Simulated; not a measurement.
# NbTe4: one candidate structure

Where does NbTe4 go from the start given, structure reported for this formula (P4cc, No. 103)?

Program: an electronic-structure code. Level of theory: DFT PBE, scalar-relativistic, plane waves, PAW. These are calculated values, not measurements.

## Step 1: Starting point

The structure is tetragonal, space group P4cc (No. 103). Conventional cell: a = 6.551 Å, b = 6.551 Å, c = 6.847 Å, α = 90.00°, β = 90.00°, γ = 90.00°. Around Nb (site symmetry 4) lie 8 Te at 2.84 to 2.97 Å. Te (site symmetry 1) has 2 Nb at 2.84 to 2.97 Å and 1 Te at 2.94 Å as nearest neighbours.

Structure file:

```
CELL_PARAMETERS angstrom
6.55100 0.00000 0.00000
0.00000 6.55100 0.00000
0.00000 0.00000 6.84700
ATOMIC_POSITIONS crystal
Nb 0.00000 0.00000 0.23500
Nb 0.00000 0.00000 0.73500
Te 0.14400 0.32780 0.00000
Te 0.67220 0.14400 0.00000
Te 0.85600 0.67220 0.00000
Te 0.32780 0.85600 0.00000
Te 0.85600 0.32780 0.50000
Te 0.32780 0.14400 0.50000
Te 0.14400 0.67220 0.50000
Te 0.67220 0.85600 0.50000
```

## Step 2: Quick check of gap, pressure and forces

Contents of input.yaml:

```yaml
crystal:
  lattice:
    - [6.551, 0.0, 0.0]
    - [0.0, 6.551, 0.0]
    - [0.0, 0.0, 6.847]
  atoms:
    - { symbol: Nb, position: [0.0, 0.0, 0.235] }
    - { symbol: Nb, position: [0.0, 0.0, 0.735] }
    - { symbol: Te, position: [0.144, 0.3278, 0.0] }
    - { symbol: Te, position: [0.6722, 0.144, 0.0] }
    - { symbol: Te, position: [0.856, 0.6722, 0.0] }
    - { symbol: Te, position: [0.3278, 0.856, 0.0] }
    - { symbol: Te, position: [0.856, 0.3278, 0.5] }
    - { symbol: Te, position: [0.3278, 0.144, 0.5] }
    - { symbol: Te, position: [0.144, 0.6722, 0.5] }
    - { symbol: Te, position: [0.6722, 0.856, 0.5] }
basis:
  ecutwfc: 420
kpoints:
  mp_grid: { grid: [4, 4, 4] }
hamiltonian:
  xc: pbe
scf:
  occupations: { method: gaussian, width: 0.1 }
  lower_state_search: "off"
output:
  forces: true
  stress: true
  eigenvalues: true
```

The run is started by

```sh
$ dft run input.yaml --threads 1 --pin off --max-ram 2560MiB --backend cpu --events-out ev --progress --plain --runs-dir out
```

The log of the run, shortened:

```text
[...]
SCF converged after 7 iterations
Free energy (F): -64947.295456 eV
[...]
E sigma→0 (E₀):  -64947.283534 eV
Entropy (-TS):   -0.023843 eV (-2.384 meV/atom)
Fermi energy:    10.786779 eV
[...]
--- Forces (eV/Å), atoms counted from 1 ---
  atom   1  Nb     0.00000000     0.00000000     1.14268685
  atom   2  Nb     0.00000000    -0.00000000     1.14268685
  atom   3  Te     0.03100753    -0.09860023    -0.28566782
  atom   4  Te     0.09860023     0.03100753    -0.28566782
  atom   5  Te    -0.03100753     0.09860023    -0.28566782
  atom   6  Te    -0.09860023    -0.03100753    -0.28566782
  atom   7  Te    -0.03100753    -0.09860023    -0.28566782
  atom   8  Te    -0.09860023     0.03100753    -0.28566782
[...]
--- Stress (GPa, compression-positive) ---
        1.141950      -0.000000      -0.000000
       -0.000000       1.141950      -0.000000
       -0.000000      -0.000000       1.137919
  P = ⅓ Tr σ = 1.1406 GPa (11.406 kbar)
--- Band table (eV; the first three rows and the last of 18) ---
[...]
```

Wall time 45 s (1 thread of Arm Neoverse V1, shared host); peak memory 0.66 GiB.

The probe gives pressure 1.1 GPa, largest force 1.14 eV/Å, gap on this mesh none (metal). Stress or forces are large, so a loose relaxation on a coarse mesh comes first.

(Continued in part 2 of 4.)
